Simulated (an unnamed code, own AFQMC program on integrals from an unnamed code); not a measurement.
# Ge₂H₄ (singlet): AFQMC on the coupled-cluster ladder at twist about Ge1–Ge2 = 45.5°, 6-31G

How near does AFQMC come to the top of the ladder for Ge₂H₄ (singlet)?

The runs use the unnamed code, Gaussian basis, and an in-house AFQMC program on its integrals; all values are calculated; 6-31G, frozen cores.

Plan: PBE (unrestricted); r2SCAN (unrestricted); PBE0 (unrestricted); B3LYP (unrestricted); wB97M-V (unrestricted); B2PLYP (unrestricted); CCSD(T) on RHF; CCSDT(Q) on RHF; Phaseless AFQMC, CISD trial on RHF; Phaseless AFQMC, single-determinant trial on RHF; Free-projection AFQMC, CISD trial on RHF; Phaseless AFQMC, CISD trial on RHF; Phaseless AFQMC, first-order trial on RHF; UHF; CCSD(T) on UHF; CCSDT(Q) on UHF; Phaseless AFQMC, CISD trial on UHF; Free-projection AFQMC, CISD trial on UHF.

7 further runs of the same task are left out: 7 that didn't finish.

**1. The system**

The geometry derives from a PBE0/def2-TZVP stationary point (not a proven minimum). One half is turned about the bond named; the halves are rigid. No spin-orbit coupling is included. The filled d shell of Ge may be among the frozen orbitals whatever the setting's name suggests; the logs give the count.

6 atoms, charge 0, spin multiplicity 1.

Atoms are counted from 1 here; the program's logs count them from 0.

Bond lengths: Ge1–Ge2 2.267 Å, Ge1–H3 1.539 Å, Ge1–H4 1.539 Å, Ge2–H5 1.539 Å, Ge2–H6 1.539 Å. Angles: Ge2–Ge1–H3 116.8°, Ge2–Ge1–H4 116.8°, H3–Ge1–H4 109.5°, Ge1–Ge2–H5 116.8°, Ge1–Ge2–H6 116.8°, H5–Ge2–H6 109.5°.

**2. PBE (unrestricted)**

in.yaml reads:

```yaml
crystal:
  periodic: [false, false, false]
  atoms:
    - {symbol: Ge, position_ang: [-0.050774, -0.005338, 1.132327]}
    - {symbol: Ge, position_ang: [0.046302, -0.005338, -1.132519]}
    - {symbol: H, position_ang: [0.473345, -1.262793, 1.849100]}
    - {symbol: H, position_ang: [0.473345, 1.252117, 1.849100]}
    - {symbol: H, position_ang: [-1.208231, -0.491322, -1.880599]}
    - {symbol: H, position_ang: [0.583884, 1.271402, -1.803785]}
basis:
  gaussian: {orbitals: 6-31G}
magnetization: {spin_polarized: true, initial_magnetization: 0}
hamiltonian: {xc: {name: PBE}}
output: {orbitals: {seedname: orbitals}}
```

The run is started by

```
dft run in.yaml --threads 1 --pin off --events-out ev --progress --plain --max-ram 1382MiB
```

Output:

```text
Functional definition: PBE
  name "PBE"
  cite "Perdew, Burke & Ernzerhof, Phys. Rev. Lett. 77, 3865 (1996) doi:10.1103/PhysRevLett.77.3865"
  parent pbe
  parameter kappa = 0.804
  parameter beta = 0.06672455060314922
  exchange = pbe_x(kappa = kappa, mu = beta*pi^2/3)
  correlation = pbe_c(beta = beta)
836 factors; their error is unknown
mean field evaluation 1: about -113062.4538 eV, gradient 1.2e1 eV
mean field evaluation 2: about -113062.8573 eV, gradient 9.4e0 eV
mean field evaluation 4: about -113063.0001 eV, gradient 1.5e-1 eV
mean field evaluation 8: about -113062.9807 eV, gradient 9.6e-3 eV
mean field evaluation 16: about -113062.9807 eV, gradient 6.4e-5 eV
mean field -113062.98074762 eV, -4154.9879056343 hartree, gradient 4.8e-6 eV, S^2 0.000000; 1 other end points of the search recorded, 0 dependent functions left out
reference -113062.98078761 eV, -4154.9879071037 hartree; 34, 34 occupied and 32, 32 virtual orbitals, 836 factors
Total energy: -113062.98078761 eV, -4154.9879071037 hartree
```

Run time: 3 s. Hardware: 1 thread of Intel Xeon Platinum 8488C (Sapphire Rapids), shared host.

From the report: ⟨S²⟩ of the determinant 0.000 (pure singlet: 0.00).

**3. r2SCAN (unrestricted)**

in.yaml: that of step 2 with these lines changed.

```diff
@@ -12,3 +12,2 @@
 magnetization: {spin_polarized: true, initial_magnetization: 0}
-hamiltonian: {xc: {name: PBE}}
-output: {orbitals: {seedname: orbitals}}
+hamiltonian: {xc: {name: r2SCAN}}
```

Launched as before.

Output (excerpt; [...] marks lines left out):

```text
Functional definition: r2SCAN
  name "r2SCAN"
  cite "Furness, Kaplan, Ning, Perdew & Sun, J. Phys. Chem. Lett. 11, 8208 (2020) doi:10.1021/acs.jpclett.0c02405"
  cite "Furness, Kaplan, Ning, Perdew & Sun, J. Phys. Chem. Lett. 11, 9248 (2020) doi:10.1021/acs.jpclett.0c03077"
  parent r2scan
[...]
836 factors; their error is unknown
[...]
mean field -113079.34979376 eV, -4155.5894569844 hartree, gradient 1.2e-5 eV, S^2 0.282966; 4 other end points of the search recorded, 0 dependent functions left out
reference -113079.34980960 eV, -4155.5894575667 hartree; 34, 34 occupied and 32, 32 virtual orbitals, 836 factors
Total energy: -113079.34980960 eV, -4155.5894575667 hartree
```

It took 9.5 s on 1 thread of Intel Xeon Platinum 8488C (Sapphire Rapids), shared host.

From the report: ⟨S²⟩ of the determinant 0.283 (pure singlet: 0.00).

**4. PBE0 (unrestricted)**

in.yaml: that of step 3 with these lines changed.

```diff
@@ -12,2 +12,3 @@
 magnetization: {spin_polarized: true, initial_magnetization: 0}
-hamiltonian: {xc: {name: r2SCAN}}
+hamiltonian: {xc: {name: PBE0}}
+output: {orbitals: {seedname: orbitals}}
```

The command is unchanged.

Output (excerpt; [...] marks lines left out):

```text
Functional definition: PBE0
  name "PBE0"
  cite "Adamo & Barone, J. Chem. Phys. 110, 6158 (1999) doi:10.1063/1.478522"
  cite "Perdew, Burke & Ernzerhof, Phys. Rev. Lett. 77, 3865 (1996) doi:10.1103/PhysRevLett.77.3865"
  parent pbe
[...]
628 factors; integrals over basis functions are off by at most 4.4e-4 eV
[...]
mean field -113066.21149650 eV, -4155.1066334658 hartree, gradient 2.2e-5 eV, S^2 0.251788; 4 other end points of the search recorded, 0 dependent functions left out
reference -113066.21152762 eV, -4155.1066346094 hartree; 34, 34 occupied and 32, 32 virtual orbitals, 628 factors
Total energy: -113066.21152762 eV, -4155.1066346094 hartree
```

Wall time 6.5 s (1 thread of Intel Xeon Platinum 8488C (Sapphire Rapids), shared host).

From the report: ⟨S²⟩ of the determinant 0.252 (pure singlet: 0.00).

**5. B3LYP (unrestricted)**

in.yaml: that of step 4 with these lines changed.

```diff
@@ -12,3 +12,2 @@
 magnetization: {spin_polarized: true, initial_magnetization: 0}
-hamiltonian: {xc: {name: PBE0}}
-output: {orbitals: {seedname: orbitals}}
+hamiltonian: {xc: {name: B3LYP}}
```

Launched as before.

Output (excerpt; [...] marks lines left out):

```text
Functional definition: B3LYP
  name "B3LYP"
  cite "Stephens, Devlin, Chabalowski & Frisch, J. Phys. Chem. 98, 11623 (1994) doi:10.1021/j100096a001"
  cite "Becke, Phys. Rev. A 38, 3098 (1988) doi:10.1103/PhysRevA.38.3098"
  cite "Lee, Yang & Parr, Phys. Rev. B 37, 785 (1988) doi:10.1103/PhysRevB.37.785"
  cite "Vosko, Wilk & Nusair, Can. J. Phys. 58, 1200 (1980) doi:10.1139/p80-159"
[...]
628 factors; integrals over basis functions are off by at most 4.4e-4 eV
[...]
mean field -113083.19209868 eV, -4155.7306590858 hartree, gradient 1.8e-6 eV, S^2 0.000000; 1 other end points of the search recorded, 0 dependent functions left out
reference -113083.19233768 eV, -4155.7306678688 hartree; 34, 34 occupied and 32, 32 virtual orbitals, 628 factors
Total energy: -113083.19233768 eV, -4155.7306678688 hartree
```

It took 4.9 s on 1 thread of Intel Xeon Platinum 8488C (Sapphire Rapids), shared host.

From the report: ⟨S²⟩ of the determinant 0.000 (pure singlet: 0.00).

**6. wB97M-V (unrestricted)**

in.yaml: that of step 5 with these lines changed.

```diff
@@ -12,2 +12,3 @@
 magnetization: {spin_polarized: true, initial_magnetization: 0}
-hamiltonian: {xc: {name: B3LYP}}
+hamiltonian: {xc: {name: wB97M-V}}
+output: {orbitals: {seedname: orbitals}}
```

Same command.

Output (excerpt; [...] marks lines left out):

```text
Functional definition: wB97M-V
  name "wB97M-V"
  cite "Mardirossian & Head-Gordon, J. Chem. Phys. 144, 214110 (2016) doi:10.1063/1.4952647"
  cite "Becke, J. Chem. Phys. 107, 8554 (1997) doi:10.1063/1.475007"
  cite "Vydrov & Van Voorhis, J. Chem. Phys. 133, 244103 (2010) doi:10.1063/1.3521275"
  # Of w^i u^j: cxij and so on, Table III.
[...]
  gx(w, u) = 1 - cx + cx01*u + cx10*w
  gss(w, u) = css00 + css04*u^4 + css10*w + css20*w^2 + css43*w^4*u^3
  gos(w, u) = cos00 + cos10*w + (cos20 + cos21*u)*w^2 + (cos60 + cos61*u)*w^6
[...]
      + integral(e_c_pw_mod_opposite_spin*gos(b97_w_opposite, b97_u_opposite)) + vv10(b, c)
628 factors; integrals over basis functions are off by at most 4.4e-4 eV
176 factors; integrals over basis functions are off by at most 9.3e-6 eV
[...]
mean field -113073.68916302 eV, -4155.3814326418 hartree, gradient 1.8e-5 eV, S^2 0.359720; 4 other end points of the search recorded, 0 dependent functions left out
reference -113073.68921050 eV, -4155.3814343865 hartree; 34, 34 occupied and 32, 32 virtual orbitals, 628 factors
Total energy: -113073.68921050 eV, -4155.3814343865 hartree
```

It took 23 s on 1 thread of Intel Xeon Platinum 8488C (Sapphire Rapids), shared host; peak memory 0.37 GiB.

From the report: ⟨S²⟩ of the determinant 0.360 (pure singlet: 0.00).

**7. B2PLYP (unrestricted)**

in.yaml: that of step 6 with these lines changed.

```diff
@@ -12,3 +12,3 @@
 magnetization: {spin_polarized: true, initial_magnetization: 0}
-hamiltonian: {xc: {name: wB97M-V}}
-output: {orbitals: {seedname: orbitals}}
+hamiltonian: {xc: {name: B2PLYP}}
+correlation: {electrons: outside_noble_gas}
```

The command is unchanged.

Output (excerpt; [...] marks lines left out):

```text
Functional definition: B2PLYP
  name "B2PLYP"
  cite "Grimme, J. Chem. Phys. 124, 034108 (2006) doi:10.1063/1.2148954"
  cite "Becke, Phys. Rev. A 38, 3098 (1988) doi:10.1103/PhysRevA.38.3098"
  cite "Lee, Yang & Parr, Phys. Rev. B 37, 785 (1988) doi:10.1103/PhysRevB.37.785"
[...]
628 factors; integrals over basis functions are off by at most 4.4e-4 eV
[...]
mean field -113055.93906522 eV, -4154.7291285789 hartree, gradient 2.3e-6 eV, S^2 0.487148; 5 other end points of the search recorded, 0 dependent functions left out
28 core orbitals not correlated: weight in the atoms' cores, before any rotation towards them, 0.998 or more for the frozen orbitals, at most 0.002 for the correlated occupied ones
reference -113055.93921828 eV, -4154.7291342037 hartree; 6, 6 occupied and 32, 32 virtual orbitals, 628 factors
second order -3.47303330 eV of doubles, -0.00000000 eV of singles
Total energy: -113056.87693727 eV, -4154.7635947410 hartree
```

Wall time 7.5 s (1 thread of Intel Xeon Platinum 8488C (Sapphire Rapids), shared host).

From the report: ⟨S²⟩ of the determinant 0.487 (pure singlet: 0.00).

**8. CCSD(T) on RHF**

in.yaml: that of step 7 with these lines changed.

```diff
@@ -11,4 +11,3 @@
   gaussian: {orbitals: 6-31G}
-magnetization: {spin_polarized: true, initial_magnetization: 0}
-hamiltonian: {xc: {name: B2PLYP}}
-correlation: {electrons: outside_noble_gas}
+magnetization: {spin_polarized: false}
+correlation: {method: ccsd_t, electrons: outside_noble_gas, hamiltonian_folder: ham}
```

Same command.

Output (excerpt; [...] marks lines left out):

```text
Functional definition: HF
  name "HF"
  cite "Fock, Z. Phys. 61, 126 (1930) doi:10.1007/BF01340294"
  parent pbe
[...]
628 factors; integrals over basis functions are off by at most 4.4e-4 eV
[...]
mean field -112989.45739513 eV, -4152.2859722661 hartree, gradient 2.9e-6 eV, S^2 0.000000; 0 other end points of the search recorded, 0 dependent functions left out; unrestricted orbitals would lower it
28 core orbitals not correlated: weight in the atoms' cores, before any rotation towards them, 0.998 or more for the frozen orbitals, at most 0.001 for the correlated occupied ones
reference -112989.45739513 eV, -4152.2859722661 hartree; 6, 6 occupied and 32, 32 virtual orbitals, 628 factors
second order -3.12250459 eV of doubles, -0.00000000 eV of singles
cycle   1  -3.76278076 eV  change   -6.4e-1 eV  update   9.2e-2
[...]
cycle  10  -4.19143886 eV  change   -4.9e-6 eV  update   4.6e-6
perturbative correction -0.12438479 eV, -0.0045710569 hartree
Total energy: -112993.77321878 eV, -4152.4445758599 hartree
```

Run time: 1.6 s. Hardware: 1 thread of Intel Xeon Platinum 8488C (Sapphire Rapids), shared host.

From the report: correlation -4.3158 eV; T1 0.020; largest double amplitude 0.28.

This run also writes the integrals to the folder ham.

**9. CCSDT(Q) on RHF**

in.yaml: that of step 8 with these lines changed.

```diff
@@ -12,2 +12,2 @@
 magnetization: {spin_polarized: false}
-correlation: {method: ccsd_t, electrons: outside_noble_gas, hamiltonian_folder: ham}
+correlation: {method: ccsdt_q, electrons: outside_noble_gas}
```

The command is unchanged.

Output (excerpt; [...] marks lines left out):

```text
Functional definition: HF
  name "HF"
  cite "Fock, Z. Phys. 61, 126 (1930) doi:10.1007/BF01340294"
  parent pbe
[...]
1139 factors; integrals over basis functions are off by at most 9.6e-8 eV
[...]
mean field -112989.45820417 eV, -4152.2860019976 hartree, gradient 2.2e-6 eV, S^2 0.000000; 0 other end points of the search recorded, 0 dependent functions left out; unrestricted orbitals would lower it
28 core orbitals not correlated: weight in the atoms' cores, before any rotation towards them, 0.998 or more for the frozen orbitals, at most 0.001 for the correlated occupied ones
reference -112989.45820417 eV, -4152.2860019976 hartree; 6, 6 occupied and 32, 32 virtual orbitals, 1139 factors
second order -3.12266652 eV of doubles, -0.00000000 eV of singles
cycle   1  -3.76286586 eV  change   -6.4e-1 eV  update   9.7e-2
[...]
cycle  14  -4.34196288 eV  change    4.7e-7 eV  update   7.2e-7
perturbative correction -0.00974472 eV, -0.0003581117 hartree
Total energy: -112993.80991176 eV, -4152.4459243022 hartree
```

It took 5.5 s on 1 thread of Intel Xeon Platinum 8488C (Sapphire Rapids), shared host; peak memory 0.25 GiB.

From the report: correlation -4.3517 eV; T1 0.020; largest double amplitude 0.31.

**10. Phaseless AFQMC, CISD trial on RHF**

It reads the integrals that the CCSD(T) run on this determinant wrote.

The run is started by

```
afqmc ham --method phaseless --trial cisd --walkers 60 --populations 1 --least-time 40 --time-step 0.005 --steps-per-block 50 --equilibration-blocks 28 --max-blocks 300 --target-error 0.00042 --factor-cut 1e-05 --seed 1557 --release-times 0.24,0.51,0.99,1.62,2.4 --release-step 0.03 --release-every 4 --taylor-order 6
```

Output:

```text
orbitals 38  electrons 6 6  factors 340 of 628
reference energy -4152.28597227 Eh
CCSD correlation -0.15403252 Eh in 11 cycles, weight of the determinant in the CISD state 0.8323
energy of the start -4152.440005 Eh
 block  time / (1/Eh)  mean weight  energy / Eh
     1     0.250  1.0008  -4152.437743
     2     0.500  0.9998  -4152.437744
     3     0.750  1.0003  -4152.438041
     4     1.000  1.0004  -4152.438518
     5     1.250  0.9987  -4152.439512
     6     1.500  1.0008  -4152.441700
     7     1.750  1.0004  -4152.442173
     8     2.000  0.9994  -4152.442443
     9     2.250  1.0003  -4152.444389
    10     2.500  0.9991  -4152.446832
    17     4.250  0.9998  -4152.443482
    25     6.250  0.9992  -4152.446759
    33     8.250  1.0004  -4152.447850
    41    10.250  1.0000  -4152.440421
    49    12.250  0.9992  -4152.448815
    57    14.250  0.9992  -4152.449014
    65    16.250  0.9981  -4152.446141
    73    18.250  1.0009  -4152.451108
    81    20.250  1.0012  -4152.445968
    89    22.250  1.0002  -4152.443220
    97    24.250  0.9999  -4152.441859
   105    26.250  1.0010  -4152.442575
   113    28.250  0.9992  -4152.447339
   121    30.250  0.9999  -4152.449058
   129    32.250  1.0023  -4152.443914
   137    34.250  0.9996  -4152.443254
   145    36.250  1.0000  -4152.450639
   153    38.250  0.9995  -4152.443700
   161    40.250  1.0008  -4152.441488
   169    42.250  0.9989  -4152.443097
   177    44.250  1.0014  -4152.445363
   185    46.250  1.0012  -4152.448851
   193    48.250  1.0012  -4152.446409
   201    50.250  0.9998  -4152.446930
   209    52.250  1.0013  -4152.451010
   217    54.250  0.9986  -4152.442156
   225    56.250  0.9998  -4152.450512
   233    58.250  0.9993  -4152.444548
   241    60.250  1.0017  -4152.442048
   249    62.250  1.0001  -4152.444065
   257    64.250  0.9985  -4152.441526
   265    66.250  1.0021  -4152.444344
   273    68.250  1.0012  -4152.446203
   281    70.250  0.9991  -4152.445618
   289    72.250  1.0009  -4152.442279
   297    74.250  0.9992  -4152.442311
   305    76.250  0.9990  -4152.445149
   313    78.250  0.9996  -4152.440381
   321    80.250  0.9999  -4152.448249
blocks merged  error / Eh  count
     1  0.000242  300
     2  0.000311  150
     4  0.000412  75
     8  0.000496  37
    16  0.000603  18
    32  0.000561  9
released: time / (1/Eh)  energy / Eh  error  mean overlap
  0.24  -4152.445274  0.000600  1.0018
  0.51  -4152.445209  0.000508  1.0098
  0.99  -4152.445404  0.000379  0.9949
  1.62  -4152.445737  0.000416  0.9924
  2.40  -4152.445915  0.000354  0.9989
energy -4152.445448 +/- 0.000603 Eh
```

Energy -112993.7970 ± 0.0164 eV. Caveats: constraint bias not in the error.

**11. Phaseless AFQMC, single-determinant trial on RHF**

It reads the integrals that the CCSD(T) run on this determinant wrote.

The run is started by

```
afqmc ham --method phaseless --trial hf --walkers 120 --populations 1 --least-time 40 --time-step 0.005 --steps-per-block 20 --equilibration-blocks 112 --max-blocks 600 --target-error 0.00126 --factor-cut 1e-05 --seed 7796 --taylor-order 6
```

Output:

```text
orbitals 38  electrons 6 6  factors 340 of 628
reference energy -4152.28597227 Eh
CCSD correlation -0.15403252 Eh in 11 cycles, weight of the determinant in the CISD state 0.8323
energy of the start -4152.285972 Eh
 block  time / (1/Eh)  mean weight  energy / Eh
     1     0.100  1.0008  -4152.306423
     2     0.200  0.9996  -4152.322382
     3     0.300  0.9998  -4152.336732
     4     0.400  1.0013  -4152.350365
     5     0.500  0.9982  -4152.358558
     6     0.600  1.0009  -4152.364547
     7     0.700  1.0009  -4152.372918
     8     0.800  0.9999  -4152.382553
     9     0.900  1.0011  -4152.388257
    10     1.000  1.0008  -4152.392650
    18     1.800  0.9995  -4152.413263
    35     3.500  0.9996  -4152.435377
    52     5.200  1.0008  -4152.432846
    69     6.900  0.9986  -4152.429009
    86     8.600  0.9996  -4152.421843
   103    10.300  0.9986  -4152.439232
   120    12.000  0.9993  -4152.436607
   137    13.700  1.0000  -4152.448822
   154    15.400  0.9990  -4152.460686
   171    17.100  1.0004  -4152.438505
   188    18.800  1.0008  -4152.436184
   205    20.500  1.0000  -4152.436152
   222    22.200  1.0010  -4152.450330
   239    23.900  0.9998  -4152.435345
   256    25.600  1.0002  -4152.433436
   273    27.300  1.0000  -4152.442508
   290    29.000  0.9981  -4152.438665
   307    30.700  0.9997  -4152.426569
   324    32.400  1.0006  -4152.435808
   341    34.100  0.9995  -4152.450251
   358    35.800  0.9998  -4152.419164
   375    37.500  1.0001  -4152.421598
   392    39.200  0.9992  -4152.430735
   409    40.900  0.9996  -4152.439481
   426    42.600  1.0004  -4152.442839
   443    44.300  0.9981  -4152.483213
   460    46.000  0.9990  -4152.452951
   477    47.700  1.0004  -4152.462772
   494    49.400  1.0001  -4152.428186
   511    51.100  1.0001  -4152.437118
   528    52.800  1.0008  -4152.430120
   545    54.500  0.9995  -4152.423842
   562    56.200  1.0002  -4152.427651
   579    57.900  1.0004  -4152.461830
   596    59.600  1.0002  -4152.439639
   613    61.300  1.0000  -4152.447655
   630    63.000  0.9985  -4152.435223
   647    64.700  1.0002  -4152.449479
   664    66.400  0.9993  -4152.447511
   681    68.100  0.9997  -4152.447175
   698    69.800  1.0007  -4152.443348
blocks merged  error / Eh  count
     1  0.000544  600
     2  0.000720  300
     4  0.000934  150
     8  0.001185  75
    16  0.001407  37
    32  0.001718  18
    64  0.001579  9
energy -4152.440421 +/- 0.001718 Eh
```

Energy -112993.6602 ± 0.0468 eV. Caveats: constraint bias not in the error.

**12. Free-projection AFQMC, CISD trial on RHF**

It reads the integrals that the CCSD(T) run on this determinant wrote.

The run is started by

```
afqmc ham --method free --trial cisd --walkers 60 --time-step 0.03 --max-blocks 80 --target-error 0.00042 --factor-cut 1e-05 --seed 6348 --times 0,0.21,0.42,0.81,1.2,1.8,2.4,3 --taylor-order 8
```

Output:

```text
orbitals 38  electrons 6 6  factors 340 of 628
reference energy -4152.28597227 Eh
CCSD correlation -0.15403252 Eh in 11 cycles, weight of the determinant in the CISD state 0.8323
repeat  energy at the last time / Eh  error
    10  -4152.444503  0.000660
    20  -4152.444180  0.000530
    30  -4152.444569  0.000468
    40  -4152.444707  0.000376
time / (1/Eh)  energy / Eh  error  mean overlap
  0.00  -4152.439855  0.000305  1.1916
  0.21  -4152.441654  0.000315  1.1807
  0.42  -4152.442437  0.000282  1.1835
  0.81  -4152.443763  0.000283  1.1920
  1.20  -4152.444844  0.000319  1.1810
  1.80  -4152.445107  0.000340  1.1598
  2.40  -4152.445570  0.000398  1.1651
  3.00  -4152.444733  0.000367  1.1810
energy -4152.444733 +/- 0.000367 Eh
```

Energy -112993.7775 ± 0.0100 eV. Caveats: remainder of the start not in the error.

(Continued in part 2 of 2.)
